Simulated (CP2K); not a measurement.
# A workflow on C4H5NO2 (succinimide)

Aim: a structure relaxation (AM1), then molecular dynamics (AM1) of C4H5NO2 (succinimide). 

Program for the calculation: CP2K 2026.2.

1 further run of the same task is left out (set aside as unsound or not needed).

**What was measured.**

From CRC Handbook of Chemistry and Physics, for the gas at 298.15 K: heat of formation -89.7 kcal/mol.

How close the calculation comes is told below.

### Step 1. The molecule

C4H5NO2 has 12 atoms, charge 0, and is taken as a singlet. SMILES: `O=C1CCC(=O)N1`. Geometry: relaxed at GFN2-xTB. The run starts from this shape.

Bond lengths: O1–C2 1.199 Å, C2–C3 1.516 Å, C3–C4 1.525 Å, C4–C5 1.516 Å, C5–O6 1.199 Å, C2–N7 1.379 Å, C5–N7 1.378 Å, C3–H8 1.090 Å, C3–H9 1.090 Å, C4–H10 1.090 Å, C4–H11 1.090 Å, N7–H12 1.011 Å. Some angles: O1–C2–C3 128.3°, O1–C2–N7 124.8°, C3–C2–N7 106.9°, C2–C3–C4 105.4°, C3–C4–C5 105.4°, C4–C5–O6 128.2°, C4–C5–N7 106.9°, O6–C5–N7 124.9°, C2–N7–C5 115.4°, C2–C3–H8 109.0°.

### Step 2. A structure relaxation at AM1 (run 1)

Contents of qs.inp:

```
&GLOBAL
  PROJECT qs
  RUN_TYPE GEO_OPT
  PRINT_LEVEL LOW
&END GLOBAL
&FORCE_EVAL
  METHOD QUICKSTEP
  &DFT
    CHARGE 0
    MULTIPLICITY 1
    &QS
      METHOD AM1
      EPS_DEFAULT 1.0E-10
      &SE
        &COULOMB
          CUTOFF [angstrom] 50
          RC_RANGE [angstrom] 0
        &END COULOMB
        &EXCHANGE
          CUTOFF [angstrom] 50
          RC_RANGE [angstrom] 0
        &END EXCHANGE
      &END SE
    &END QS
    &POISSON
      PERIODIC NONE
      POISSON_SOLVER ANALYTIC
    &END POISSON
    &SCF
      SCF_GUESS ATOMIC
      EPS_SCF 1.0E-07
      MAX_SCF 150
      &DIAGONALIZATION
        ALGORITHM STANDARD
      &END DIAGONALIZATION
      &MIXING
        METHOD DIRECT_P_MIXING
        ALPHA 0.4
      &END MIXING
    &END SCF
    &PRINT
      &MOMENTS
        PERIODIC F
        REFERENCE COM
        MAX_MOMENT 1
      &END MOMENTS
      &MULLIKEN OFF
      &END MULLIKEN
      &HIRSHFELD OFF
      &END HIRSHFELD
    &END PRINT
  &END DFT
  &SUBSYS
    &CELL
      ABC [angstrom] 19.7 20.2 19.4
      PERIODIC NONE
    &END CELL
    &COORD
      UNIT bohr
      O      3.1049712    -1.6243519     3.1987205
      C      1.6734092    -0.7671910     1.6661337
      C     -0.6600813    -1.9882753     0.5400459
      C     -1.7382646    -0.0370575    -1.2875460
      C      0.0322576     2.2108284    -1.1318515
      O     -0.0942406     4.1739893    -2.2553503
      N      1.8896127     1.5937572     0.5863442
      H     -0.1145741    -3.7450592    -0.3878852
      H     -1.9620081    -2.4752011     2.0605007
      H     -1.8029121    -0.7064363    -3.2346631
      H     -3.6401038     0.5739098    -0.7839907
      H      3.3119529     2.7911066     1.0295417
    &END COORD
    &TOPOLOGY
      &CENTER_COORDINATES
      &END CENTER_COORDINATES
    &END TOPOLOGY
  &END SUBSYS
&END FORCE_EVAL
&MOTION
  &GEO_OPT
    OPTIMIZER LBFGS
    MAX_ITER 100
    MAX_FORCE 4.5E-04
    RMS_FORCE 3.0E-04
  &END GEO_OPT
  &PRINT
    &TRAJECTORY
      &EACH
        GEO_OPT 1
      &END EACH
    &END TRAJECTORY
    &FORCES ON
      &EACH
        GEO_OPT 1
      &END EACH
    &END FORCES
    &RESTART OFF
    &END RESTART
    &RESTART_HISTORY OFF
    &END RESTART_HISTORY
  &END PRINT
&END MOTION
```

Started as:

```sh
$ OMP_NUM_THREADS=1 cp2k.psmp -i qs.inp > qs.out 2>&1
```

What it wrote:

```text
CP2K| version string:                                       CP2K version 2026.2
[...]
 GLOBAL| Method name                                                        CP2K
[...]
 GLOBAL| Run type                                                        GEO_OPT
[...]
                             - Atoms:                                         12
[...]
                             - Spherical basis functions:                     33
[...]
 Number of electrons:                                                         38
[...]
     1 P_Mix/Diag. 0.40E+00    0.0     0.75809821       -41.6152444463 -4.16E+01
[...]
  *** SCF run converged in    17 steps ***
[...]
 ENERGY| Total FORCE_EVAL ( QS ) energy [hartree]            -52.511439129717729
[...]
 OPT| Step number                                                              1
[...]
 OPT| Total energy [hartree]                                      -52.5186280852
[...]
 OPT| Step number                                                              9
[...]
 OPT| Total energy [hartree]                                      -52.5226901445
[...]
 OPT| Step number                                                             10
[...]
 OPT| Total energy [hartree]                                      -52.5226924317
[...]
 ***                    GEOMETRY OPTIMIZATION COMPLETED                      ***
[...]
    11 DIIS/Diag.  0.20E-07    0.0     0.00000004       -52.5226924317 -1.99E-13
  *** SCF run converged in    11 steps ***
  Core-core repulsion energy [eV]:                           3655.46516832941870
  Core Hamiltonian energy [eV]:                             -2306.62144470094836
  Two-electron integral energy [eV]:                        -5556.11773713433377
  Electronic energy [eV]:                                   -5084.68031326811433
  Total energy [eV]:                                        -1429.21514493869631
  Atomic reference energy [eV]:                              1425.85642899606023
  Heat of formation [kcal/mol]:                               -77.45383578557434
[...]
 SE_DIPOLE| Moment [Debye]          1.83688273       1.55596129       0.57788880
 SE_DIPOLE| Derivative [a.u.]       0.00000000       0.00000000       0.00000000
 ENERGY| Total FORCE_EVAL ( QS ) energy [hartree]            -52.522692431694978
[...]
```

Wall time 0.46 s (1 thread of Arm Neoverse V2, shared host).

Steps, from the record of the run:

```csv
step,energy from the first frame kept (eV),largest force (eV/Å)
1,0.0000,2.0090
2,-0.0433,0.9190
3,-0.0827,0.7392
4,-0.1018,0.4356
5,-0.1079,0.1437
6,-0.1090,0.1134
7,-0.1098,0.1125
8,-0.1102,0.2050
9,-0.1105,0.0796
10,-0.1106,0.0249
11,-0.1106,0.0249
```

After the run. Bond lengths: O1–C2 1.234 Å, C2–C3 1.526 Å, C3–C4 1.529 Å, C4–C5 1.526 Å, C5–O6 1.234 Å, C2–N7 1.406 Å, C5–N7 1.406 Å, C3–H8 1.117 Å, C3–H9 1.117 Å, C4–H10 1.117 Å, C4–H11 1.117 Å, N7–H12 0.990 Å. Some angles: O1–C2–C3 127.0°, O1–C2–N7 123.9°, C3–C2–N7 109.1°, C2–C3–C4 105.1°, C3–C4–C5 105.1°, C4–C5–O6 127.0°, C4–C5–N7 109.1°, O6–C5–N7 123.9°, C2–N7–C5 111.5°, C2–C3–H8 109.3°.

### Step 3. A short trajectory at AM1 (NVE dynamics) (run 2)

Contents of calc.py:

```python
import numpy as np
from ase import Atoms
from ase.calculators.cp2k import CP2K
from ase import units
from ase.md.verlet import VelocityVerlet
from ase.md.velocitydistribution import MaxwellBoltzmannDistribution, Stationary, ZeroRotation

atoms = Atoms(['O', 'C', 'C', 'C', 'C', 'O', 'N', 'H', 'H', 'H', 'H', 'H'],
              positions=[(11.592792, 9.100246, 11.425770),
                         (10.824883, 9.584849, 10.589917),
                         (9.582219, 8.927987, 9.994609),
                         (9.010228, 9.963133, 9.025150),
                         (9.957953, 11.156538, 9.113009),
                         (9.872520, 12.219728, 8.492208),
                         (10.980011, 10.866672, 10.033796),
                         (9.875441, 7.981464, 9.478094),
                         (8.866872, 8.675319, 10.814937),
                         (8.983050, 9.587986, 7.972980),
                         (7.979668, 10.286791, 9.311193),
                         (11.716274, 11.487416, 10.262457)])
atoms.set_cell([19.7, 20.2, 19.5])
atoms.center()
template = """
&FORCE_EVAL
  METHOD QUICKSTEP
  &DFT
    CHARGE 0
    MULTIPLICITY 1
    &QS
      METHOD AM1
      EPS_DEFAULT 1.0E-10
      &SE
        &COULOMB
          CUTOFF [angstrom] 50
          RC_RANGE [angstrom] 0
        &END COULOMB
        &EXCHANGE
          CUTOFF [angstrom] 50
          RC_RANGE [angstrom] 0
        &END EXCHANGE
      &END SE
    &END QS
    &POISSON
      PERIODIC NONE
      POISSON_SOLVER ANALYTIC
    &END POISSON
    &SCF
      SCF_GUESS ATOMIC
      EPS_SCF 1.0E-07
      MAX_SCF 150
      &DIAGONALIZATION
        ALGORITHM STANDARD
      &END DIAGONALIZATION
      &MIXING
        METHOD DIRECT_P_MIXING
        ALPHA 0.4
      &END MIXING
    &END SCF
    &PRINT
      &MOMENTS
        PERIODIC F
        REFERENCE COM
        MAX_MOMENT 1
      &END MOMENTS
      &MULLIKEN OFF
      &END MULLIKEN
      &HIRSHFELD OFF
      &END HIRSHFELD
    &END PRINT
  &END DFT
  &SUBSYS
  &END SUBSYS
&END FORCE_EVAL
"""
calculator = CP2K(command="cp2k.psmp -s", label="mol", inp=template, basis_set=None, basis_set_file=None, potential_file=None, pseudo_potential=None, xc=None, cutoff=None, max_scf=None, charge=None, uks=False,
            force_eval_method=None, print_level="LOW", poisson_solver=None, stress_tensor=False)
atoms.calc = calculator
MaxwellBoltzmannDistribution(atoms, temperature_K=300, rng=np.random.default_rng(1636))
Stationary(atoms)
ZeroRotation(atoms)
dyn = VelocityVerlet(atoms, timestep=0.5 * units.fs, trajectory="md.traj")
def report():
    print(f"{dyn.nsteps:4d} {atoms.get_potential_energy():16.6f} {atoms.get_kinetic_energy():10.6f} {atoms.get_temperature():8.1f}")
dyn.attach(report)
print("step   Epot/eV   Ekin/eV   T/K")
dyn.run(50)
```

Started as:

```sh
$ OMP_NUM_THREADS=1 python calc.py
```

What it wrote:

```text
calc.py:78: DeprecationWarning: Use thermalize_momenta
  MaxwellBoltzmannDistribution(atoms, temperature_K=300, rng=np.random.default_rng(1636))
step   Epot/eV   Ekin/eV   T/K
   0     -1429.215145   0.376068    242.4
   1     -1429.206614   0.367617    237.0
   2     -1429.182152   0.343459    221.4
   3     -1429.146661   0.308410    198.8
   4     -1429.107164   0.269356    173.7
   5     -1429.070634   0.233127    150.3
   6     -1429.041829   0.204404    131.8
   7     -1429.022080   0.184534    119.0
   8     -1429.009541   0.171766    110.7
   9     -1429.000640   0.162648    104.9
  10     -1428.991934   0.153829     99.2
  11     -1428.981550   0.143469     92.5
  12     -1428.969744   0.131802     85.0
  13     -1428.958579   0.120828     77.9
  14     -1428.950988   0.113407     73.1
  15     -1428.949612   0.112118     72.3
  16     -1428.955807   0.118284     76.3
  17     -1428.969118   0.131455     84.7
  18     -1428.987337   0.149459     96.4
  19     -1429.007087   0.168974    108.9
  20     -1429.024700   0.186393    120.2
  21     -1429.037162   0.198749    128.1
  22     -1429.042904   0.204505    131.8
  23     -1429.042282   0.204021    131.5
  24     -1429.037577   0.199540    128.6
  25     -1429.032361   0.194553    125.4
  26     -1429.030253   0.192586    124.2
  27     -1429.033422   0.195732    126.2
  28     -1429.041483   0.203600    131.3
  29     -1429.051416   0.213241    137.5
  30     -1429.058666   0.220216    142.0
  31     -1429.058913   0.220310    142.0
  32     -1429.049675   0.211086    136.1
  33     -1429.031060   0.192637    124.2
  34     -1429.005555   0.167390    107.9
  35     -1428.977154   0.139274     89.8
  36     -1428.950327   0.112706     72.7
  37     -1428.929147   0.091719     59.1
  38     -1428.916677   0.079355     51.2
  39     -1428.914572   0.077253     49.8
  40     -1428.922852   0.085430     55.1
  41     -1428.939891   0.102280     65.9
  42     -1428.962717   0.124870     80.5
  43     -1428.987666   0.149594     96.4
  44     -1429.011297   0.173075    111.6
  45     -1429.031324   0.193063    124.5
  46     -1429.047174   0.208979    134.7
  47     -1429.059854   0.221771    143.0
  48     -1429.071076   0.233074    150.3
  49     -1429.082048   0.244035    157.3
  50     -1429.092585   0.254468    164.1
```

mol.out:

```text
CP2K| version string:                                       CP2K version 2026.2
 CP2K| Input file name                                                   mol.inp

 GLOBAL| Basis set file name                                           BASIS_SET
 GLOBAL| Potential file name                                           POTENTIAL
 GLOBAL| Coordinate file name                                      __STD_INPUT__
 GLOBAL| Method name                                                        CP2K
 GLOBAL| Project name                                                        mol
 GLOBAL| Run type                                                   ENERGY_FORCE
 GLOBAL| FFT library                                                       FFTW3
 GLOBAL| Diagonalization library                                       ScaLAPACK
 GLOBAL| Global print level                                                  LOW
 GLOBAL| Total number of message passing processes                             1
 GLOBAL| Number of threads for this process                                    1
 GLOBAL| CPU model name                                                  UNKNOWN

 GENERATE|  Preliminary Number of Bonds generated:                             0
 GENERATE|  Achieved consistency in connectivity generation.

[... 64 lines left out ...]
  Step     Update method      Time    Convergence         Total energy    Change
[... 51 lines left out ...]
  Step     Update method      Time    Convergence         Total energy    Change
[... 47 lines left out ...]
  Step     Update method      Time    Convergence         Total energy    Change
[... 42 lines left out ...]
  Step     Update method      Time    Convergence         Total energy    Change
[... 42 lines left out ...]
  Step     Update method      Time    Convergence         Total energy    Change
[... 42 lines left out ...]
  Step     Update method      Time    Convergence         Total energy    Change
[... 42 lines left out ...]
  Step     Update method      Time    Convergence         Total energy    Change
[... 41 lines left out ...]
  Step     Update method      Time    Convergence         Total energy    Change
[... 41 lines left out ...]
  Step     Update method      Time    Convergence         Total energy    Change
[... 41 lines left out ...]
  Step     Update method      Time    Convergence         Total energy    Change
[... 11 lines left out ...]
  *** SCF run converged in     9 steps ***

  Core-core repulsion energy [eV]:                           3662.19849597672282
  Core Hamiltonian energy [eV]:                             -2307.02940889291676
  Two-electron integral energy [eV]:                        -5568.33945327625588
  Electronic energy [eV]:                                   -5091.19913553104470

  Total energy [eV]:                                        -1429.00063955432188

  Atomic reference energy [eV]:                              1425.85642899606023
  Heat of formation [kcal/mol]:                               -72.50722371709048

 SE_DIPOLE| Dipole type                                             non-periodic
 SE_DIPOLE| Moment [a.u.]           0.71785017       0.68789829       0.19618647
 SE_DIPOLE| Moment [Debye]          1.82459296       1.74846289       0.49865621
 SE_DIPOLE| Derivative [a.u.]       0.00000000       0.00000000       0.00000000

 ENERGY| Total FORCE_EVAL ( QS ) energy [hartree]            -52.514809503523864

 Extrapolation met
```

Wall time 1.7 s (1 thread of Arm Neoverse V2, shared host).

Step by step:

```csv
step,potential energy change (eV),largest force (eV/Å),temperature (K)
0,0.0000,0.0249,242
3,0.0685,1.3708,199
6,0.1733,2.4259,132
9,0.2145,2.9044,105
12,0.2454,2.6926,85
15,0.2655,2.6992,72
18,0.2278,2.6473,96
21,0.1780,2.2945,128
24,0.1776,2.6020,129
27,0.1817,2.1451,126
30,0.1565,1.5592,142
33,0.1841,1.8099,124
36,0.2648,1.9918,73
39,0.3006,2.8262,50
42,0.2524,2.8147,80
45,0.1838,2.0330,124
48,0.1441,2.4257,150
50,0.1226,2.3847,164
```

### Step 4. Results

| quantity | value |
| --- | --- |
| run 1, AM1: total energy at the end | -52.52269 Eh |
| run 1, AM1: dipole moment | 2.48 D |
| run 1, AM1: heat of formation | -77.5 kcal/mol |
| run 2, AM1: potential energy of the last frame | -52.51819 Eh |

In words: The optimisation (run 1, AM1) took 10 steps. At AM1: The measured heat of formation at 298 K is -89.7 kcal/mol (CRC Handbook of Chemistry and Physics); the method is off by +12.3 kcal/mol. 
